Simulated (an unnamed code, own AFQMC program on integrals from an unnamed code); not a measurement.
# GaBr+ (quartet): quantum Monte Carlo beside coupled cluster, cc-pVDZ

Aim: compute GaBr+ (quartet) with auxiliary-field quantum Monte Carlo on the same integrals as coupled cluster, and set the energies side by side.

Method: cc-pVDZ, frozen cores; program: unnamed code, Gaussian basis, and an in-house AFQMC program on its integrals; all values are calculated.

Plan: PBE (unrestricted); r2SCAN (unrestricted); PBE0 (unrestricted); B3LYP (unrestricted); wB97M-V (unrestricted); B2PLYP (unrestricted); CCSD(T) on UHF; CCSDT(Q) on UHF; CCSD(T) on UHF; MP2 on UHF; Phaseless AFQMC, CISD trial on UHF; Phaseless AFQMC, single-determinant trial on UHF; Free-projection AFQMC, CISD trial on UHF; Free-projection AFQMC, CISD trial on UHF; Free-projection AFQMC, first-order trial on UHF.

3 further runs of the same task are left out: 3 that didn't finish.

### 1 The geometry

The geometry is a PBE0/def2-TZVP stationary point (not a proven minimum). No spin-orbit coupling is included. The filled d shell of Ga, Br may be among the frozen orbitals whatever the setting's name suggests; the logs give the count.

2 atoms, charge 1, spin multiplicity 4.

Atoms are counted from 1 here; the program's logs count them from 0.

Bond lengths: Ga1–Br2 2.533 Å.

As a file:

```xyz
2

Ga    0.00000    0.00000    0.00000
Br    0.00000    0.00000    2.53260
```

### 2 PBE (unrestricted)

The input, in.yaml:

```yaml
crystal:
  periodic: [false, false, false]
  atoms:
    - {symbol: Ga, position_ang: [0.000000, 0.000000, 0.000000]}
    - {symbol: Br, position_ang: [0.000000, 0.000000, 2.532600]}
basis:
  gaussian: {orbitals: cc-pVDZ}
total_charge: 1
magnetization: {spin_polarized: true, initial_magnetization: 3}
hamiltonian: {xc: {name: PBE}}
output: {orbitals: {seedname: orbitals}}
```

Command:

```
$ dft run in.yaml --threads 1 --pin off --events-out ev --progress --plain --max-ram 1843MiB
```

What it wrote:

```text
Functional definition: PBE
  name "PBE"
  cite "Perdew, Burke & Ernzerhof, Phys. Rev. Lett. 77, 3865 (1996) doi:10.1103/PhysRevLett.77.3865"
  parent pbe
  parameter kappa = 0.804
  parameter beta = 0.06672455060314922
  exchange = pbe_x(kappa = kappa, mu = beta*pi^2/3)
  correlation = pbe_c(beta = beta)
636 factors; integrals over basis functions are off by at most 6.5e-4 eV
mean field evaluation 1: about -122390.1355 eV, gradient 1.4e1 eV
mean field evaluation 2: about -122381.0348 eV, gradient 3.0e1 eV
mean field evaluation 4: about -122391.7321 eV, gradient 2.3e0 eV
mean field evaluation 8: about -122391.7671 eV, gradient 4.5e-2 eV
mean field evaluation 16: about -122391.7671 eV, gradient 1.9e-5 eV
mean field evaluation 32: about -122390.0625 eV, gradient 2.8e0 eV
mean field evaluation 64: about -122391.6618 eV, gradient 2.5e-1 eV
mean field -122391.76709459 eV, -4497.8144806069 hartree, gradient 4.4e-6 eV, S^2 3.752615; 10 other end points of the search recorded, 0 dependent functions left out
reference -122391.76712727 eV, -4497.8144818080 hartree; 34, 31 occupied and 20, 23 virtual orbitals, 636 factors
Total energy: -122391.76712727 eV, -4497.8144818080 hartree
```

Run time: 8.5 s. Hardware: 1 thread of Arm Neoverse V1, shared host.

From the report: ⟨S²⟩ of the determinant 3.753 (pure quartet: 3.75).

### 3 r2SCAN (unrestricted)

Changes to in.yaml since step 2:

```diff
@@ -9,3 +9,2 @@
 magnetization: {spin_polarized: true, initial_magnetization: 3}
-hamiltonian: {xc: {name: PBE}}
-output: {orbitals: {seedname: orbitals}}
+hamiltonian: {xc: {name: r2SCAN}}
```

Launched as before.

What it wrote:

```text
Functional definition: r2SCAN
  name "r2SCAN"
  cite "Furness, Kaplan, Ning, Perdew & Sun, J. Phys. Chem. Lett. 11, 8208 (2020) doi:10.1021/acs.jpclett.0c02405"
  cite "Furness, Kaplan, Ning, Perdew & Sun, J. Phys. Chem. Lett. 11, 9248 (2020) doi:10.1021/acs.jpclett.0c03077"
  parent r2scan
  parameter k0 = 0.174
  parameter k1 = 0.065
  parameter a1 = 4.9479
  exchange = r2scan_x(k0 = k0, k1 = k1, a1 = a1)
  correlation = r2scan_c
636 factors; integrals over basis functions are off by at most 6.5e-4 eV
mean field evaluation 1: about -122408.0765 eV, gradient 1.3e1 eV
mean field evaluation 2: about -122406.7503 eV, gradient 1.8e1 eV
mean field evaluation 4: about -122409.3199 eV, gradient 8.3e-1 eV
mean field evaluation 8: about -122409.3164 eV, gradient 5.9e-3 eV
mean field evaluation 16: about -122409.3676 eV, gradient 6.4e-1 eV
mean field evaluation 32: about -122409.3164 eV, gradient 4.9e-2 eV
mean field evaluation 64: about -122409.2531 eV, gradient 4.8e0 eV
mean field evaluation 96: about -122409.4401 eV, gradient 6.1e-1 eV
mean field -122409.44367948 eV, -4498.4640831199 hartree, gradient 1.3e-5 eV, S^2 3.756207; 7 other end points of the search recorded, 0 dependent functions left out
reference -122409.44369118 eV, -4498.4640835497 hartree; 34, 31 occupied and 20, 23 virtual orbitals, 636 factors
Total energy: -122409.44369118 eV, -4498.4640835497 hartree
```

It took 27 s on 1 thread of Arm Neoverse V1, shared host.

From the report: ⟨S²⟩ of the determinant 3.756 (pure quartet: 3.75).

### 4 PBE0 (unrestricted)

Changes to in.yaml since step 3:

```diff
@@ -9,2 +9,3 @@
 magnetization: {spin_polarized: true, initial_magnetization: 3}
-hamiltonian: {xc: {name: r2SCAN}}
+hamiltonian: {xc: {name: PBE0}}
+output: {orbitals: {seedname: orbitals}}
```

Same command.

What it wrote:

```text
Functional definition: PBE0
  name "PBE0"
  cite "Adamo & Barone, J. Chem. Phys. 110, 6158 (1999) doi:10.1063/1.478522"
  cite "Perdew, Burke & Ernzerhof, Phys. Rev. Lett. 77, 3865 (1996) doi:10.1103/PhysRevLett.77.3865"
  parent pbe
  parameter a = 0.25
  parameter kappa = 0.804
  parameter beta = 0.06672455060314922
  exchange = (1 - a)*pbe_x(kappa = kappa, mu = beta*pi^2/3) + a*exact_x
  correlation = pbe_c(beta = beta)
636 factors; integrals over basis functions are off by at most 6.5e-4 eV
mean field evaluation 1: about -122394.2368 eV, gradient 1.1e1 eV
mean field evaluation 2: about -122394.3496 eV, gradient 1.1e1 eV
mean field evaluation 4: about -122395.2035 eV, gradient 4.5e-1 eV
mean field evaluation 8: about -122395.2029 eV, gradient 6.0e-3 eV
mean field evaluation 16: about -122395.2237 eV, gradient 2.4e-1 eV
mean field evaluation 32: about -122395.1978 eV, gradient 6.7e-1 eV
mean field -122395.32844637 eV, -4497.9453578707 hartree, gradient 1.2e-5 eV, S^2 3.754698; 4 other end points of the search recorded, 0 dependent functions left out
reference -122395.32847041 eV, -4497.9453587541 hartree; 34, 31 occupied and 20, 23 virtual orbitals, 636 factors
Total energy: -122395.32847041 eV, -4497.9453587541 hartree
```

Run time: 7 s. Hardware: 1 thread of Arm Neoverse V1, shared host.

From the report: ⟨S²⟩ of the determinant 3.755 (pure quartet: 3.75).

### 5 B3LYP (unrestricted)

Changes to in.yaml since step 4:

```diff
@@ -9,3 +9,2 @@
 magnetization: {spin_polarized: true, initial_magnetization: 3}
-hamiltonian: {xc: {name: PBE0}}
-output: {orbitals: {seedname: orbitals}}
+hamiltonian: {xc: {name: B3LYP}}
```

Same command.

What it wrote:

```text
Functional definition: B3LYP
  name "B3LYP"
  cite "Stephens, Devlin, Chabalowski & Frisch, J. Phys. Chem. 98, 11623 (1994) doi:10.1021/j100096a001"
  cite "Becke, Phys. Rev. A 38, 3098 (1988) doi:10.1103/PhysRevA.38.3098"
  cite "Lee, Yang & Parr, Phys. Rev. B 37, 785 (1988) doi:10.1103/PhysRevB.37.785"
  cite "Vosko, Wilk & Nusair, Can. J. Phys. 58, 1200 (1980) doi:10.1139/p80-159"
  parameter a0 = 0.2
  parameter ax = 0.72
  parameter ac = 0.81
  exchange = (1 - a0 - ax)*slater_x + ax*b88_x + a0*exact_x
  correlation = (1 - ac)*vwn_rpa_c + ac*lyp_c
636 factors; integrals over basis functions are off by at most 6.5e-4 eV
mean field evaluation 1: about -122411.1276 eV, gradient 1.2e1 eV
mean field evaluation 2: about -122410.7649 eV, gradient 1.4e1 eV
mean field evaluation 4: about -122412.1851 eV, gradient 5.1e-1 eV
mean field evaluation 8: about -122412.1840 eV, gradient 5.0e-3 eV
mean field evaluation 16: about -122412.2039 eV, gradient 2.3e-1 eV
mean field evaluation 32: about -122412.1774 eV, gradient 7.0e-1 eV
mean field -122412.30417825 eV, -4498.5692045109 hartree, gradient 6.2e-6 eV, S^2 3.753685; 6 other end points of the search recorded, 0 dependent functions left out
reference -122412.30436489 eV, -4498.5692113698 hartree; 34, 31 occupied and 20, 23 virtual orbitals, 636 factors
Total energy: -122412.30436489 eV, -4498.5692113698 hartree
```

Run time: 10 s. Hardware: 1 thread of Arm Neoverse V1, shared host.

From the report: ⟨S²⟩ of the determinant 3.754 (pure quartet: 3.75).

### 6 wB97M-V (unrestricted)

Changes to in.yaml since step 5:

```diff
@@ -9,2 +9,3 @@
 magnetization: {spin_polarized: true, initial_magnetization: 3}
-hamiltonian: {xc: {name: B3LYP}}
+hamiltonian: {xc: {name: wB97M-V}}
+output: {orbitals: {seedname: orbitals}}
```

Same command.

What it wrote:

```text
Functional definition: wB97M-V
  name "wB97M-V"
  cite "Mardirossian & Head-Gordon, J. Chem. Phys. 144, 214110 (2016) doi:10.1063/1.4952647"
  cite "Becke, J. Chem. Phys. 107, 8554 (1997) doi:10.1063/1.475007"
  cite "Vydrov & Van Voorhis, J. Chem. Phys. 133, 244103 (2010) doi:10.1063/1.3521275"
  # Of w^i u^j: cxij and so on, Table III.
  parameter omega = 0.3/bohr
  parameter cx = 0.15
  parameter cx01 = 1.007
  parameter cx10 = 0.259
  parameter css00 = 0.443
  parameter css04 = -1.437
  parameter css10 = -4.535
  parameter css20 = -3.390
  parameter css43 = 4.278
  parameter cos00 = 1.000
  parameter cos10 = 1.358
  parameter cos20 = 2.924
  parameter cos21 = -8.812
  parameter cos60 = -1.390
  parameter cos61 = 9.142
  parameter b = 6.0
  parameter c = 0.01
  gx(w, u) = 1 - cx + cx01*u + cx10*w
  gss(w, u) = css00 + css04*u^4 + css10*w + css20*w^2 + css43*w^4*u^3
  gos(w, u) = cos00 + cos10*w + (cos20 + cos21*u)*w^2 + (cos60 + cos61*u)*w^6
  exchange = spin_sum(e_x_unif_sr(omega)*gx(b97_w, b97_u_x)) + cx*exact_x_sr(omega) + exact_x_lr(omega)
  correlation = spin_sum(e_c_pw_mod_same_spin*gss(b97_w, b97_u_same))
      + integral(e_c_pw_mod_opposite_spin*gos(b97_w_opposite, b97_u_opposite)) + vv10(b, c)
636 factors; integrals over basis functions are off by at most 6.5e-4 eV
130 factors; integrals over basis functions are off by at most 1.6e-5 eV
mean field evaluation 1: about -122402.9724 eV, gradient 8.1e0 eV
mean field evaluation 2: about -122403.4374 eV, gradient 4.2e0 eV
mean field evaluation 4: about -122403.5659 eV, gradient 3.7e-1 eV
mean field evaluation 8: about -122403.5687 eV, gradient 1.3e-2 eV
mean field evaluation 16: about -122403.5687 eV, gradient 4.0e-5 eV
mean field -122403.56873435 eV, -4498.2481828685 hartree, gradient 2.3e-6 eV, S^2 3.755226; 2 other end points of the search recorded, 0 dependent functions left out
reference -122403.56876544 eV, -4498.2481840112 hartree; 34, 31 occupied and 20, 23 virtual orbitals, 636 factors
Total energy: -122403.56876544 eV, -4498.2481840112 hartree
```

It took 14 s on 1 thread of Arm Neoverse V1, shared host; peak memory 0.26 GiB.

From the report: ⟨S²⟩ of the determinant 3.755 (pure quartet: 3.75).

### 7 B2PLYP (unrestricted)

Changes to in.yaml since step 6:

```diff
@@ -9,3 +9,3 @@
 magnetization: {spin_polarized: true, initial_magnetization: 3}
-hamiltonian: {xc: {name: wB97M-V}}
-output: {orbitals: {seedname: orbitals}}
+hamiltonian: {xc: {name: B2PLYP}}
+correlation: {electrons: outside_noble_gas}
```

Same command.

What it wrote:

```text
Functional definition: B2PLYP
  name "B2PLYP"
  cite "Grimme, J. Chem. Phys. 124, 034108 (2006) doi:10.1063/1.2148954"
  cite "Becke, Phys. Rev. A 38, 3098 (1988) doi:10.1103/PhysRevA.38.3098"
  cite "Lee, Yang & Parr, Phys. Rev. B 37, 785 (1988) doi:10.1103/PhysRevB.37.785"
  parameter a = 0.53
  parameter c = 0.27
  exchange = (1 - a)*b88_x + a*exact_x
  correlation = (1 - c)*lyp_c + c*(mp2_os + mp2_ss)
636 factors; integrals over basis functions are off by at most 6.5e-4 eV
mean field evaluation 1: about -122385.5672 eV, gradient 8.9e0 eV
mean field evaluation 2: about -122385.5683 eV, gradient 8.9e0 eV
mean field evaluation 4: about -122386.2542 eV, gradient 9.6e-1 eV
mean field evaluation 8: about -122386.2738 eV, gradient 3.9e-2 eV
mean field evaluation 16: about -122386.2738 eV, gradient 1.4e-5 eV
mean field evaluation 32: about -122386.3985 eV, gradient 1.1e-5 eV
mean field -122386.39846002 eV, -4497.6171869254 hartree, gradient 1.8e-6 eV, S^2 3.757312; 6 other end points of the search recorded, 0 dependent functions left out
28 core orbitals not correlated: weight in the atoms' cores, before any rotation towards them, 0.984 or more for the frozen orbitals, at most 0.020 for the correlated occupied ones
reference -122386.39857746 eV, -4497.6171912412 hartree; 6, 3 occupied and 20, 23 virtual orbitals, 636 factors
second order -3.62318617 eV of doubles, -0.00000000 eV of singles
Total energy: -122387.37683773 eV, -4497.6531416430 hartree
```

It took 8.5 s on 1 thread of Arm Neoverse V1, shared host.

From the report: ⟨S²⟩ of the determinant 3.757 (pure quartet: 3.75).

### 8 CCSD(T) on UHF

Changes to in.yaml since step 7:

```diff
@@ -9,3 +9,2 @@
 magnetization: {spin_polarized: true, initial_magnetization: 3}
-hamiltonian: {xc: {name: B2PLYP}}
-correlation: {electrons: outside_noble_gas}
+correlation: {method: ccsd_t, electrons: outside_noble_gas, hamiltonian_folder: ham}
```

Launched as before.

What it wrote:

```text
Functional definition: HF
  name "HF"
  cite "Fock, Z. Phys. 61, 126 (1930) doi:10.1007/BF01340294"
  parent pbe
  exchange = exact_x
  correlation = 0
636 factors; integrals over basis functions are off by at most 6.5e-4 eV
mean field evaluation 1: about -122320.4170 eV, gradient 7.6e0 eV
mean field evaluation 2: about -122320.4209 eV, gradient 7.5e0 eV
mean field evaluation 4: about -122321.2696 eV, gradient 1.5e0 eV
mean field evaluation 8: about -122321.3414 eV, gradient 6.8e-3 eV
mean field evaluation 16: about -122321.4851 eV, gradient 4.5e-2 eV
mean field evaluation 32: about -122321.3414 eV, gradient 5.0e-2 eV
mean field evaluation 64: about -122321.4784 eV, gradient 4.3e-4 eV
mean field evaluation 96: about -122321.4898 eV, gradient 7.5e-3 eV
mean field evaluation 128: about -122321.3434 eV, gradient 3.3e0 eV
mean field evaluation 160: about -122319.6611 eV, gradient 9.8e-1 eV
mean field evaluation 192: about -122319.4072 eV, gradient 3.2e-1 eV
mean field evaluation 224: about -122321.2475 eV, gradient 2.9e0 eV
mean field evaluation 256: about -122319.5156 eV, gradient 3.6e0 eV
mean field evaluation 288: about -122319.4066 eV, gradient 2.2e-4 eV
mean field evaluation 320: about -122317.7146 eV, gradient 1.1e-3 eV
mean field evaluation 352: about -122321.4784 eV, gradient 5.1e-4 eV
mean field evaluation 384: about -122319.6631 eV, gradient 8.8e-4 eV
mean field evaluation 416: about -122317.7146 eV, gradient 3.8e-4 eV
mean field evaluation 448: about -122321.4784 eV, gradient 2.5e-3 eV
mean field evaluation 480: about -122319.6631 eV, gradient 5.6e-4 eV
mean field evaluation 512: about -122317.7146 eV, gradient 1.8e-3 eV
mean field -122321.47835599 eV, -4495.2314171067 hartree, gradient 5.6e-6 eV, S^2 3.761249; 15 other end points of the search recorded, 0 dependent functions left out
determinant -122321.47835599 eV, -4495.2314171067 hartree, with singles and doubles -122324.86346588 eV, -4495.3558176005 hartree
determinant -122321.34142074 eV, -4495.2263848289 hartree, with singles and doubles -122324.72895645 eV, -4495.3508744704 hartree
determinant -122319.66311632 eV, -4495.1647082791 hartree, with singles and doubles -122322.92903200 eV, -4495.2847284667 hartree
determinant -122319.40664014 eV, -4495.1552829533 hartree, with singles and doubles -122322.96592699 eV, -4495.2860843327 hartree
determinant -122321.47835599 eV, -4495.2314171067 hartree, with singles and doubles -122324.86469141 eV, -4495.3558626380 hartree
determinant -122321.34142074 eV, -4495.2263848289 hartree, with singles and doubles -122324.72976981 eV, -4495.3509043607 hartree
28 core orbitals not correlated: weight in the atoms' cores, before any rotation towards them, 0.996 or more for the frozen orbitals, at most 0.005 for the correlated occupied ones
reference -122321.47835599 eV, -4495.2314171067 hartree; 6, 3 occupied and 20, 23 virtual orbitals, 636 factors
second order -2.86255230 eV of doubles, -0.00000000 eV of singles
cycle   1  -3.38633657 eV  change   -1.2e-6 eV  update   3.3e-6
perturbative correction -0.06664089 eV, -0.0024490075 hartree
Total energy: -122324.93133345 eV, -4495.3583116879 hartree
```

Run time: 16 s. Hardware: 1 thread of Arm Neoverse V1, shared host.

From the report: ⟨S²⟩ of the determinant 3.761 (pure quartet: 3.75); correlation -3.4530 eV; T1 0.017; largest double amplitude 0.04.

This run also writes the integrals to the folder ham.

### 9 CCSDT(Q) on UHF

Changes to in.yaml since step 8:

```diff
@@ -9,2 +9,2 @@
 magnetization: {spin_polarized: true, initial_magnetization: 3}
-correlation: {method: ccsd_t, electrons: outside_noble_gas, hamiltonian_folder: ham}
+correlation: {method: ccsdt_q, electrons: outside_noble_gas}
```

Same command.

What it wrote:

```text
Functional definition: HF
  name "HF"
  cite "Fock, Z. Phys. 61, 126 (1930) doi:10.1007/BF01340294"
  parent pbe
  exchange = exact_x
  correlation = 0
1040 factors; integrals over basis functions are off by at most 1.9e-7 eV
mean field evaluation 1: about -122320.3937 eV, gradient 7.5e0 eV
mean field evaluation 2: about -122320.4500 eV, gradient 7.5e0 eV
mean field evaluation 4: about -122321.2772 eV, gradient 1.5e0 eV
mean field evaluation 8: about -122321.3488 eV, gradient 2.9e-1 eV
mean field evaluation 16: about -122321.4720 eV, gradient 3.2e-1 eV
mean field evaluation 32: about -122321.3390 eV, gradient 2.6e-1 eV
mean field evaluation 64: about -122320.3851 eV, gradient 7.5e0 eV
mean field evaluation 96: about -122321.3339 eV, gradient 8.9e-3 eV
mean field evaluation 128: about -122321.3415 eV, gradient 1.6e-6 eV
mean field evaluation 160: about -122321.3415 eV, gradient 2.9e-3 eV
mean field evaluation 192: about -122321.4783 eV, gradient 7.5e-2 eV
mean field evaluation 224: about -122319.6368 eV, gradient 9.9e-1 eV
mean field evaluation 256: about -122319.4067 eV, gradient 3.7e-2 eV
mean field evaluation 288: about -122317.7145 eV, gradient 5.6e-2 eV
mean field evaluation 320: about -122318.4190 eV, gradient 1.0e1 eV
mean field evaluation 352: about -122321.4736 eV, gradient 9.8e-2 eV
mean field evaluation 384: about -122321.3415 eV, gradient 7.2e-5 eV
mean field evaluation 416: about -122319.3998 eV, gradient 4.0e-1 eV
mean field evaluation 448: about -122317.7413 eV, gradient 5.4e-2 eV
mean field evaluation 480: about -122317.7147 eV, gradient 2.9e-2 eV
mean field evaluation 512: about -122321.4830 eV, gradient 4.7e-1 eV
mean field evaluation 544: about -122319.6632 eV, gradient 1.7e-2 eV
mean field evaluation 576: about -122319.4067 eV, gradient 1.7e-2 eV
mean field evaluation 608: about -122317.7146 eV, gradient 5.6e-2 eV
mean field evaluation 640: about -122319.3383 eV, gradient 3.9e-1 eV
mean field -122321.47845841 eV, -4495.2314208707 hartree, gradient 1.9e-6 eV, S^2 3.761249; 15 other end points of the search recorded, 0 dependent functions left out
determinant -122321.47845841 eV, -4495.2314208707 hartree, with singles and doubles -122324.86356603 eV, -4495.3558212811 hartree
determinant -122321.34152287 eV, -4495.2263885823 hartree, with singles and doubles -122324.72905478 eV, -4495.3508780838 hartree
determinant -122319.66321786 eV, -4495.1647120108 hartree, with singles and doubles -122322.92912973 eV, -4495.2847320584 hartree
determinant -122319.40673600 eV, -4495.1552864763 hartree, with singles and doubles -122322.96601659 eV, -4495.2860876254 hartree
determinant -122321.47845841 eV, -4495.2314208707 hartree, with singles and doubles -122324.86479176 eV, -4495.3558663257 hartree
determinant -122321.34152287 eV, -4495.2263885823 hartree, with singles and doubles -122324.72986799 eV, -4495.3509079686 hartree
28 core orbitals not correlated: weight in the atoms' cores, before any rotation towards them, 0.996 or more for the frozen orbitals, at most 0.005 for the correlated occupied ones
reference -122321.47845841 eV, -4495.2314208707 hartree; 6, 3 occupied and 20, 23 virtual orbitals, 1040 factors
second order -2.86255007 eV of doubles, -0.00000000 eV of singles
cycle   1  -3.23658482 eV  change   -3.7e-1 eV  update   5.4e-2
cycle   2  -3.41421800 eV  change   -1.8e-1 eV  update   2.6e-2
cycle   3  -3.45710534 eV  change   -4.3e-2 eV  update   1.6e-2
cycle   4  -3.46158001 eV  change   -4.5e-3 eV  update   8.7e-3
cycle   5  -3.46318098 eV  change   -1.6e-3 eV  update   5.1e-3
cycle   6  -3.46491716 eV  change   -1.7e-3 eV  update   4.2e-3
cycle   7  -3.46603239 eV  change   -1.1e-3 eV  update   3.8e-3
cycle   8  -3.46730987 eV  change   -1.3e-3 eV  update   3.7e-3
cycle   9  -3.46919394 eV  change   -1.9e-3 eV  update   3.6e-3
cycle  10  -3.47215736 eV  change   -3.0e-3 eV  update   3.5e-3
cycle  11  -3.47889571 eV  change   -6.7e-3 eV  update   3.3e-3
cycle  12  -3.49319781 eV  change   -1.4e-2 eV  update   2.9e-3
cycle  13  -3.50081700 eV  change   -7.6e-3 eV  update   1.8e-3
cycle  14  -3.50270745 eV  change   -1.9e-3 eV  update   8.8e-4
cycle  15  -3.50328453 eV  change   -5.8e-4 eV  update   4.4e-4
cycle  16  -3.50320415 eV  change    8.0e-5 eV  update   1.8e-4
cycle  17  -3.50318173 eV  change    2.2e-5 eV  update   9.1e-5
cycle  18  -3.50319002 eV  change   -8.3e-6 eV  update   5.0e-5
cycle  19  -3.50321383 eV  change   -2.4e-5 eV  update   2.5e-5
cycle  20  -3.50320550 eV  change    8.3e-6 eV  update   1.3e-5
cycle  21  -3.50319714 eV  change    8.4e-6 eV  update   7.2e-6
cycle  22  -3.50319229 eV  change    4.9e-6 eV  update   3.4e-6
cycle  23  -3.50319103 eV  change    1.3e-6 eV  update   2.0e-6
cycle  24  -3.50319211 eV  change   -1.1e-6 eV  update   1.4e-6
cycle  25  -3.50319313 eV  change   -1.0e-6 eV  update   8.7e-7
cycle  26  -3.50319407 eV  change   -9.3e-7 eV  update   7.6e-7
cycle  27  -3.50319476 eV  change   -6.9e-7 eV  update   5.4e-7
cycle  28  -3.50319524 eV  change   -4.8e-7 eV  update   4.0e-7
cycle  29  -3.50319575 eV  change   -5.1e-7 eV  update   2.8e-7
cycle  30  -3.50319557 eV  change    1.8e-7 eV  update   3.1e-7
cycle   1  -3.50319611 eV  update   2.9e-7
cycle   2  -3.50319619 eV  change   -7.6e-8 eV  update   2.4e-7
cycle   3  -3.50319633 eV  change   -1.4e-7 eV  update   2.3e-7
cycle   4  -3.50319634 eV  change   -1.1e-8 eV  update   2.0e-7
cycle   5  -3.50319636 eV  change   -1.8e-8 eV  update   2.0e-7
cycle   6  -3.50319658 eV  change   -2.2e-7 eV  update   1.9e-7
cycle   7  -3.50319700 eV  change   -4.2e-7 eV  update   1.7e-7
cycle   8  -3.50319744 eV  change   -4.4e-7 eV  update   1.3e-7
cycle   9  -3.50319784 eV  change   -4.0e-7 eV  update   9.8e-8
perturbative correction -0.02337472 eV, -0.0008590052 hartree
Total energy: -122325.00503098 eV, -4495.3610200219 hartree
```

Wall time 41 s (1 thread of Arm Neoverse V1, shared host); peak memory 0.28 GiB.

From the report: ⟨S²⟩ of the determinant 3.761 (pure quartet: 3.75); correlation -3.5266 eV; T1 0.019; largest double amplitude 0.50.

[end of part 1 of 2]
